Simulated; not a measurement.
# PtSe2: further runs on a relaxed guess, part 2 of 4

Aim: for this structure of PtSe2, measure the bulk modulus from energies at several volumes.

DFT PBE, scalar-relativistic, plane waves, PAW. Earlier steps stand in the parts before.

## 3. Variant: mp_grid.grid [4, 4, 1]

The COD entry's cell or inner coordinates are ideal or old and differ from later refinements, so a difference from it is no clean test against experiment.

input.yaml

```yaml
crystal:
  lattice:
    - [3.7512613014, 0.0, 0.0]
    - [-1.8756306507, 3.2486875832, 0.0]
    - [0.0, 0.0, 6.319624254]
  atoms:
    - { symbol: Pt, position: [0.0, 0.0, 0.0] }
    - { symbol: Se, position: [0.3333333333, 0.6666666667, 0.2067626411] }
    - { symbol: Se, position: [0.6666666667, 0.3333333333, 0.7932373589] }
basis:
  ecutwfc: 420
kpoints:
  mp_grid: { grid: [4, 4, 1] }
hamiltonian:
  xc: pbe
scf:
  occupations: { method: gaussian, width: 0.02 }
output:
  forces: true
  eigenvalues: true
  stress: true
```

Started as:

```sh
$ dft run input.yaml --threads 1 --pin off --max-ram 2560MiB --backend cpu --events-out ev --progress --plain --runs-dir out
```

Log:

```text
Warning: RAYON_NUM_THREADS=1 ignored (pool sized by the plan → 1); use --threads N
Engine: dft, aarch64-unknown-linux-gnu
Pseudopotentials: kind: paw
Pseudopotential: Pt, paw, valence charge 18, recommended cutoff 420 eV (normal), Pt.paw
Pseudopotential: Se, paw, valence charge 16, recommended cutoff 420 eV (normal), Se.paw
Functional definition: PBE
  parameter kappa = 0.804
  parameter beta = 0.06672455060314922
  exchange = pbe_x(kappa = kappa, mu = beta*pi^2/3)
  correlation = pbe_c(beta = beta)
Crystal: 3 atoms, lattice volume = 77.015 Å³
Basis set: ecut = 420 eV, 1533 PW (Γ), exchange–correlation on 54×54×90 points (8 copies of the dense FFT grid, shifted against one another)
Bands: 30, of which v1, the nominal top of the filled ones, is band 25 counted from 1 (24 counted from 0)
Symmetry: 12 space group operations
Space group: P-3m1 (ITA 164), of the structure as read, at distance tolerance 4.3e-5 Å
k-points: 4 of 16
Non-local potential: Pt, projectors of the file, l = 0: 3, l = 1: 2, l = 2: 2, l = 3: 1
Non-local potential: Se, projectors of the file, l = 0: 2, l = 1: 2, l = 2: 3, l = 3: 1
PAW form: soft (Blöchl's): semilocal exchange-correlation on the pseudo side does not see the compensation charge
PAW one-centre angular grid: Pt, 590 points (default); XC on 64 Gauss nodes
PAW one-centre angular grid: Se, 590 points (default); XC on 64 Gauss nodes
Initial density: superposition of atomic densities (neutral atoms: chi_scale 0, normalization atom), corrected by the library's trained network
Initial wavefunctions: pseudopotential atomic-orbital guess
Functional: x = pbe(κ = 0.804, μ = 0.2195149727645171), c = pbe(β = 0.06672455060314922)
SCF iter   1: F=—  HF=-23462.348595 eV  |F-HF|=—  |Δ(HF+E_count)|=         —  Δρ=3.09e-3  dr2=6.47e-3  ethr=1.77e-3  ⟨swp⟩=7.5  Hψ=491  notcnv=0
preconditioner: auto → Resta (q_TF=auto, 2.539 Å⁻¹)  ε∞=5.2  [insulator: Δε(μ)=1.190 eV  Ē_g=9.705 eV  σ=0.020 eV  W_gap=1.00  n_scr=22 (ndim 8)  ℏωp=19.8 eV  f_vac=0.220  D(μ)=0.00/eV (n_scr^D=0)  ε∞_Penn≈5.2]
SCF iter   2: F=—  HF=-23462.348600 eV  |F-HF|=—  |Δ(HF+E_count)|=   5.28e-6  Δρ=1.44e-3  dr2=1.85e-3  ethr=1.29e-5  ⟨swp⟩=2.0  Hψ=210  notcnv=0  defer=4
SCF iter   3: F=—  HF=-23462.348570 eV  |F-HF|=—  |Δ(HF+E_count)|=   3.04e-5  Δρ=7.47e-4  dr2=5.45e-4  ethr=3.70e-6  ⟨swp⟩=2.0  Hψ=136  notcnv=0
automatic band count: iteration 3 solves 29 bands in place of 30: the levels show a gap, and the empty bands left out lie too high to hold charge; the band table lists the bands solved (type scf.n_extra_bands for more)
SCF iter   4: F=—  HF=-23462.348552 eV  |F-HF|=—  |Δ(HF+E_count)|=   1.72e-5  Δρ=1.63e-4  dr2=5.54e-5  ethr=1.09e-6  ⟨swp⟩=2.0  Hψ=175  notcnv=0
SCF iter   5: F=—  HF=-23462.348544 eV  |F-HF|=—  |Δ(HF+E_count)|=   8.67e-6  Δρ=5.48e-5  dr2=4.78e-6  ethr=1.11e-7  ⟨swp⟩=2.8  Hψ=187  notcnv=0
SCF iter   6: F=—  HF=-23462.348549 eV  |F-HF|=—  |Δ(HF+E_count)|=   5.24e-6  Δρ=2.02e-5  dr2=3.49e-7  ethr=9.55e-9  ⟨swp⟩=2.0  Hψ=200  notcnv=0
SCF iter   7: F=-23462.348550 eV  HF=-23462.348550 eV  |F-HF|=2.67e-7  |Δ(HF+E_count)|=   6.11e-7  Δρ=8.19e-6  dr2=3.96e-8  ethr=2.00e-10  ⟨swp⟩=6.2  Hψ=512  notcnv=0
SCF 1 converged in 7 iterations: F = -23462.348550 eV  dr2 = 3.96e-8
SCF converged after 7 iterations
Free energy (F): -23462.348550 eV
Harris-Foulkes:  -23462.348550 eV  (|F-HF|=2.67e-7)
Internal energy: -23462.348550 eV  (E = F + TS)
E sigma→0 (E₀):  -23462.348550 eV
Fermi energy:    9.135814 eV
--- Per-component energies (eV) ---
  E_band       = -1141.037771
  E_kinetic    = 872.333278
  E_local      = -8900.054956  (includes V_loc(G=0)·N_el)
  E_nonlocal   = -990.840048
  E_hartree    = 4114.389124
  E_xc         = -469.429130
  E_vxc        = -498.153887  (∫ρ·V_xc dr)
  E_paw        = -13277.762787  (= ΣΔE_a)
  E_vpaw       = 146.902607  (= ΣTr[D̂ρ^β])
  E_aug_tail   = -0.001020  (compensation charges beyond the density's cutoff)
  E_ewald      = -4810.983010
  E_smearing   = -0.000000  (= −TS)
  E_closure    = 0.000000  (closes the sum)
  Σ components = -23462.348550   (vs F -23462.348550, Δ=0.00e0)
--- Forces (eV/Å), atoms counted from 1 ---
  atom   1  Pt    -0.00000000     0.00000000     0.00000000
  atom   2  Se    -0.00000000     0.00000000     0.11832432
  atom   3  Se    -0.00000000     0.00000000    -0.11832432
  max |Σ_I F_I| component: 2.31e-18 eV/Å
--- Stress (GPa, compression-positive) ---
        0.244631      -0.000000       0.000000
        0.000000       0.244631      -0.000000
        0.000000      -0.000000      -0.182000
  P = ⅓ Tr σ = 0.1024 GPa (1.024 kbar)
--- Band table (eV) ---
  k-point 0: bands = ["-90.0035", "-44.2401", "-44.2401", "-44.1364", "-38.9189", "-38.9189", "-38.9173", "-38.9173", "-38.9075", "-38.9075", "-38.9048", "-38.9048", "-38.9010", "-38.9006", "-5.5542", "-3.6795", "3.1897", "3.3709", "3.3709", "5.6158", "5.6158", "7.0390", "8.4084", "8.4084", "8.5396", "11.2849", "11.2849", "12.8967", "13.8386"]
  k-point 1: bands = ["-90.0035", "-44.2446", "-44.2414", "-44.1360", "-38.9186", "-38.9183", "-38.9181", "-38.9173", "-38.9069", "-38.9067", "-38.9059", "-38.9051", "-38.9007", "-38.9006", "-4.9582", "-3.7590", "3.4041", "3.6910", "3.8215", "4.5546", "5.3874", "6.2163", "7.6720", "8.0039", "8.2826", "10.0499", "10.9954", "14.0911", "15.1251"]
  k-point 2: bands = ["-90.0034", "-44.2490", "-44.2426", "-44.1357", "-38.9190", "-38.9183", "-38.9176", "-38.9173", "-38.9073", "-38.9060", "-38.9057", "-38.9056", "-38.9005", "-38.9005", "-4.0890", "-3.9466", "2.4431", "3.8550", "4.5213", "4.8495", "6.1136", "6.1710", "6.5092", "6.5537", "6.7247", "10.5546", "11.2079", "13.3910", "14.7546"]
  k-point 3: bands = ["-90.0034", "-44.2474", "-44.2442", "-44.1357", "-38.9188", "-38.9182", "-38.9178", "-38.9173", "-38.9074", "-38.9061", "-38.9058", "-38.9053", "-38.9005", "-38.9005", "-4.1803", "-3.8610", "3.1226", "3.7288", "4.0317", "4.8093", "4.8479", "6.1924", "6.5557", "6.9649", "8.1172", "9.7326", "10.4993", "14.1302", "16.7445"]
```

It took 1.1 s on 1 thread of Arm Neoverse V1, shared host; peak memory 0.29 GiB.

| run | ending | energy change | pressure (GPa) | gap (eV) | force (eV/Å) | cycles | time |
| --- | --- | --- | --- | --- | --- | --- | --- |
| step 2 | converged | 0 | 0.1 | 0.77 | 0.00 | - | 47 s |
| variant | converged | +7.0 meV/atom | 0.1 | 1.19 | 0.12 | 7 | 1.1 s |

Changing the k-point mesh moves the energy by +7.0 meV/atom, and the gap on the mesh goes from 0.77 to 1.19 eV and the largest force goes from 0.00 to 0.12 eV/Å. Sampling errors of the energy have no fixed sign. A gap read on a mesh depends on which points the mesh holds, and a coarse mesh shifts the density too. The variant is not converged in its settings.

## 4. Point at V/V0 = 1.03

input.yaml

```yaml
crystal:
  lattice:
    - [3.7886742631, 0.0, 0.0]
    - [-1.8943371315, 3.2810881585, 0.0]
    - [0.0, 0.0, 6.5786509734]
  atoms:
    - { symbol: Pt, position: [0.0, 0.0, 0.0] }
    - { symbol: Se, position: [0.3333333333, 0.6666666667, 0.200595807] }
    - { symbol: Se, position: [0.6666666667, 0.3333333333, 0.799404193] }
basis:
  ecutwfc: 420
kpoints:
  mp_grid: { grid: [12, 12, 4] }
hamiltonian:
  xc: pbe
scf:
  occupations: { method: gaussian, width: 0.02 }
output:
  forces: true
  stress: true
  eigenvalues: true
relax:
  adjacent_minimum: "off"
  f_tol: 0.01
  max_steps: 30
  cell: { stress_tol: 0.1, fix: [volume] }
```

Started as:

```sh
$ dft run input.yaml --threads 1 --pin off --max-ram 2560MiB --backend cpu --events-out ev --progress --plain --runs-dir out
```

Log, cut to the lines that bear on the results:

```text
[...]
relax step   5: F+E_penalty+E_count = -23462.36939179 eV  Δ(F+E_penalty+E_count) = +1.883e-5 eV  max|allowed force component| = 4.324e-3 eV/Å  Δτ_max = 0.0000 Å  P = -0.135 GPa  Ω = 81.779 Å³  fix = [volume]  reactions: volume -0.135 GPa  stress off target by 7.36e-2 GPa on what of the [...]
SCF converged after 7 iterations
Free energy (F): -23462.369392 eV
[...]
E sigma→0 (E₀):  -23462.369392 eV
[...]
    - [3.7542025535654076, -2.860480724958012e-11, 6.437295746557163e-19]
    - [-1.8771012767579314, 3.2512347823543553, 1.7587019042307954e-18]
    - [1.1177715208422967e-18, 4.17158010678288e-18, 6.700018158984654]
  atoms:
    - { symbol: Pt, position: [1.1034252376114736e-33, 7.765243417692684e-35, 7.251470823159841e-19] }
    - { symbol: Se, position: [0.3333333333333333, 0.6666666666666666, 0.19487884411263073] }
    - { symbol: Se, position: [0.6666666666666665, 0.33333333333333326, 0.8051211558873693] }
```

Wall time 51 s (1 thread of Arm Neoverse V1, shared host); peak memory 0.43 GiB.

## 5. The cell scaled to 0.94 of its volume

input.yaml

```yaml
crystal:
  lattice:
    - [3.712182821, 0.0, 0.0]
    - [-1.8560914105, 3.2148446265, 0.0]
    - [0.0, 0.0, 6.2537900471]
  atoms:
    - { symbol: Pt, position: [0.0, 0.0, 0.0] }
    - { symbol: Se, position: [0.3333333333, 0.6666666667, 0.2067626411] }
    - { symbol: Se, position: [0.6666666667, 0.3333333333, 0.7932373589] }
basis:
  ecutwfc: 420
kpoints:
  mp_grid: { grid: [12, 12, 4] }
hamiltonian:
  xc: pbe
scf:
  occupations: { method: gaussian, width: 0.02 }
output:
  forces: true
  stress: true
  eigenvalues: true
relax:
  adjacent_minimum: "off"
  f_tol: 0.01
  max_steps: 30
  cell: { stress_tol: 0.1, fix: [volume] }
```

Started as:

```sh
$ dft run input.yaml --threads 1 --pin off --max-ram 2560MiB --backend cpu --events-out ev --progress --plain --runs-dir out
```

Log, cut to the lines that bear on the results:

```text
[...]
relax step   4: F+E_penalty+E_count = -23462.36785524 eV  Δ(F+E_penalty+E_count) = -8.549e-6 eV  max|allowed force component| = 9.205e-3 eV/Å  Δτ_max = 0.0000 Å  P = +0.263 GPa  Ω = 74.633 Å³  fix = [volume]  reactions: volume +0.263 GPa  stress off target by 5.77e-2 GPa on what of the [...]
SCF converged after 7 iterations
Free energy (F): -23462.367855 eV
[...]
E sigma→0 (E₀):  -23462.367855 eV
[...]
    - [3.7505051025791465, 7.004593140489449e-34, 1.403767548758355e-18]
    - [-1.8752525512895732, 3.2480326958567027, -7.018837743791797e-19]
    - [2.3648801657005388e-18, -4.291055789995601e-33, 6.126641789333087]
  atoms:
    - { symbol: Pt, position: [6.786944644445534e-35, 6.656378173918961e-35, -2.3182538441796384e-69] }
    - { symbol: Se, position: [0.33333333333333337, 0.6666666666666667, 0.21317468130083653] }
    - { symbol: Se, position: [0.6666666666666666, 0.33333333333333337, 0.7868253186991633] }
```

Run time: 40 s. Hardware: 1 thread of Arm Neoverse V1, shared host; peak memory 0.43 GiB.

## 6. A run with other settings

input.yaml

```yaml
crystal:
  lattice:
    - [3.7505051026, 0.0, 0.0]
    - [-1.8752525513, 3.2480326959, 0.0]
    - [0.0, 0.0, 6.1266417893]
  atoms:
    - { symbol: Pt, position: [0.0, 0.0, 0.0] }
    - { symbol: Se, position: [0.3333333333, 0.6666666667, 0.2131746813] }
    - { symbol: Se, position: [0.6666666667, 0.3333333333, 0.7868253187] }
basis:
  ecutwfc: 420
kpoints:
  mp_grid: { grid: [12, 12, 4] }
hamiltonian:
  xc: pbe
scf:
  occupations: { method: gaussian, width: 0.02 }
  max_iter: 60
output:
  forces: true
  eigenvalues: true
  stress: true
total_charge: -6
```

Started as:

```sh
$ dft run input.yaml --threads 1 --pin off --max-ram 2560MiB --backend cpu --events-out ev --progress --plain --runs-dir out
```

Log, cut to the lines that bear on the results:

```text
Warning: RAYON_NUM_THREADS=1 ignored (pool sized by the plan → 1); use --threads N
[...]
Pseudopotentials: kind: paw
Pseudopotential: Pt, paw, valence charge 18, recommended cutoff 420 eV (normal), Pt.paw
Pseudopotential: Se, paw, valence charge 16, recommended cutoff 420 eV (normal), Se.paw
Functional definition: PBE
[...]
Crystal: 3 atoms, lattice volume = 74.633 Å³
[...]
Fermi energy:    13.921404 eV
[...]
--- Forces (eV/Å), atoms counted from 1 ---
  atom   1  Pt     0.00000000    -0.00000000     0.00000000
  atom   2  Se     0.00000000     0.00000000     4.33902178
  atom   3  Se     0.00000000    -0.00000000    -4.33902178
[...]
--- Stress (GPa, compression-positive) ---
       36.362769       0.000000      -0.000000
        0.000000      36.362769       0.000000
       -0.000000       0.000000      32.193264
  P = ⅓ Tr σ = 34.9729 GPa (349.729 kbar)
--- Band table (eV; the first three rows and the last of 69) ---
[...]
```

It took 20 s on 1 thread of Arm Neoverse V1, shared host; peak memory 0.41 GiB.

## 7. Can this result be trusted?

The run converged and reported no error. It gives a pressure of 35 GPa and a largest force of 4.3 eV/Å, far from the sound run.

Look at the input: total_charge is -6. The typed charge changes the electron count, so this is no longer the system that was meant.

To undo it: delete total_charge (the default then holds).

| run | ending | energy change | pressure (GPa) | gap (eV) | force (eV/Å) | cycles | time |
| --- | --- | --- | --- | --- | --- | --- | --- |
| step 5 | converged | - | 0.3 | 0.64 | 0.01 | - | 40 s |
| altered | converged | not comparable | 35.0 | 0.00 | 4.34 | 11 | 20 s |

A change of charge puts the total energy on another scale; the pressure goes from 0.3 to 35.0 GPa, the Fermi level moves into a band, so no gap parts filled from empty levels (it was 0.64 eV) and the largest force goes from 0.01 to 4.34 eV/Å. A charged periodic cell is neutralised by a uniform background, so its energy and pressure also depend on the cell's size.

## 8. Volume × 1.06

input.yaml

```yaml
crystal:
  lattice:
    - [3.7903028696, 0.0, 0.0]
    - [-1.8951514348, 3.2824985731, 0.0]
    - [0.0, 0.0, 6.7644453628]
  atoms:
    - { symbol: Pt, position: [0.0, 0.0, 0.0] }
    - { symbol: Se, position: [0.3333333333, 0.6666666667, 0.1948788441] }
    - { symbol: Se, position: [0.6666666667, 0.3333333333, 0.8051211559] }
basis:
  ecutwfc: 420
kpoints:
  mp_grid: { grid: [12, 12, 4] }
hamiltonian:
  xc: pbe
scf:
  occupations: { method: gaussian, width: 0.02 }
output:
  forces: true
  stress: true
  eigenvalues: true
relax:
  adjacent_minimum: "off"
  f_tol: 0.01
  max_steps: 30
  cell: { stress_tol: 0.1, fix: [volume] }
```

Started as:

```sh
$ dft run input.yaml --threads 1 --pin off --max-ram 2560MiB --backend cpu --events-out ev --progress --plain --runs-dir out
```

Log, cut to the lines that bear on the results:

```text
[...]
relax step   5: F+E_penalty+E_count = -23462.36865348 eV  Δ(F+E_penalty+E_count) = +2.844e-5 eV  max|allowed force component| = 4.402e-3 eV/Å  Δτ_max = 0.0000 Å  P = -0.151 GPa  Ω = 84.161 Å³  fix = [volume]  reactions: volume -0.151 GPa  stress off target by 7.00e-2 GPa on what of the [...]
SCF converged after 8 iterations
Free energy (F): -23462.368653 eV
[...]
E sigma→0 (E₀):  -23462.368653 eV
[...]
  cell:  # Å, volume = 84.1610 Å³
    - [3.753820827412884, 0.0, -1.7768042008571444e-33]
    - [-1.876910413706442, 3.2509041977946787, 1.0120947553387744e-32]
    - [-3.1710117504091656e-33, 1.9026070502454996e-32, 6.896566729021995]
  atoms:
    - { symbol: Pt, position: [-3.1986733264018696e-34, 2.6076747486971077e-34, 6.588873714519077e-83] }
    - { symbol: Se, position: [0.33333333333333326, 0.6666666666666665, 0.1893559774784061] }
    - { symbol: Se, position: [0.6666666666666665, 0.33333333333333326, 0.810644022521594] }
```

Run time: 51 s. Hardware: 1 thread of Arm Neoverse V1, shared host; peak memory 0.44 GiB.

## 9. Volume × 0.91

input.yaml

```yaml
crystal:
  lattice:
    - [3.710173965, 0.0, 0.0]
    - [-1.8550869825, 3.2131049061, 0.0]
    - [0.0, 0.0, 6.0607588145]
  atoms:
    - { symbol: Pt, position: [0.0, 0.0, 0.0] }
    - { symbol: Se, position: [0.3333333333, 0.6666666667, 0.2131746813] }
    - { symbol: Se, position: [0.6666666667, 0.3333333333, 0.7868253187] }
basis:
  ecutwfc: 420
kpoints:
  mp_grid: { grid: [12, 12, 4] }
hamiltonian:
  xc: pbe
scf:
  occupations: { method: gaussian, width: 0.02 }
output:
  forces: true
  stress: true
  eigenvalues: true
relax:
  adjacent_minimum: "off"
  f_tol: 0.01
  max_steps: 30
  cell: { stress_tol: 0.1, fix: [volume] }
```

Started as:

```sh
$ dft run input.yaml --threads 1 --pin off --max-ram 2560MiB --backend cpu --events-out ev --progress --plain --runs-dir out
```

Log, cut to the lines that bear on the results:

```text
Warning: RAYON_NUM_THREADS=1 ignored (pool sized by the plan → 1); use --threads N
[...]
Pseudopotentials: kind: paw
Pseudopotential: Pt, paw, valence charge 18, recommended cutoff 420 eV (normal), Pt.paw
Pseudopotential: Se, paw, valence charge 16, recommended cutoff 420 eV (normal), Se.paw
Functional definition: PBE
[...]
Crystal: 3 atoms, lattice volume = 72.251 Å³
[...]
  cell:  # Å, volume = 72.2514 Å³
    - [3.7541819798309706, 1.3953653596297934e-32, -4.828820807791617e-18]
    - [-1.8770909899154853, 3.2512169649633793, 2.4144104038958122e-18]
    - [-7.888125611029161e-18, 7.520153744201362e-33, 5.919498398834502]
  atoms:
    - { symbol: Pt, position: [-4.8288999061606955e-34, 1.0322972469228357e-34, -7.632590919480624e-19] }
    - { symbol: Se, position: [0.3333333333333333, 0.6666666666666666, 0.2203504449047164] }
    - { symbol: Se, position: [0.6666666666666666, 0.3333333333333333, 0.7796495550952838] }
```

Run time: 47 s. Hardware: 1 thread of Arm Neoverse V1, shared host; peak memory 0.42 GiB.

The steps of the relaxation:

| step | E - E(step 1) (eV/cell) | largest force component (eV/Å) | pressure (GPa) | volume (Å³) |
| --- | --- | --- | --- | --- |
| 1 | 0.0000 | 0.4324 | 3.64 | 72.25 |
| 2 | -0.0144 | 0.3218 | -0.89 | 72.25 |
| 3 | -0.0249 | 0.0306 | 0.24 | 72.25 |
| 4 | -0.0250 | 0.0007 | 0.32 | 72.25 |
| 5 | -0.0250 | 0.0006 | 0.31 | 72.25 |

Step 1 is the start. Step 5 repeats the geometry before it on a plane-wave basis chosen anew for that cell, so its energy need not be comparable with the rows above.

|  | before | after | change |
| --- | --- | --- | --- |
| a (Å) | 3.710 | 3.754 | +1.2 % |
| b (Å) | 3.710 | 3.754 | +1.2 % |
| c (Å) | 6.061 | 5.919 | -2.3 % |
| volume (Å³/atom) | 24.08 | 24.08 | 0.0 % |
| shortest distance (Å) | 2.502 | 2.530 | +1.1 % |
| space group (0.01 Å) | P-3m1 | P-3m1 | same |

The run keeps the 12 symmetry operations of the start, so it could not have lowered the symmetry.

(Part 2 of 4 ends here.)
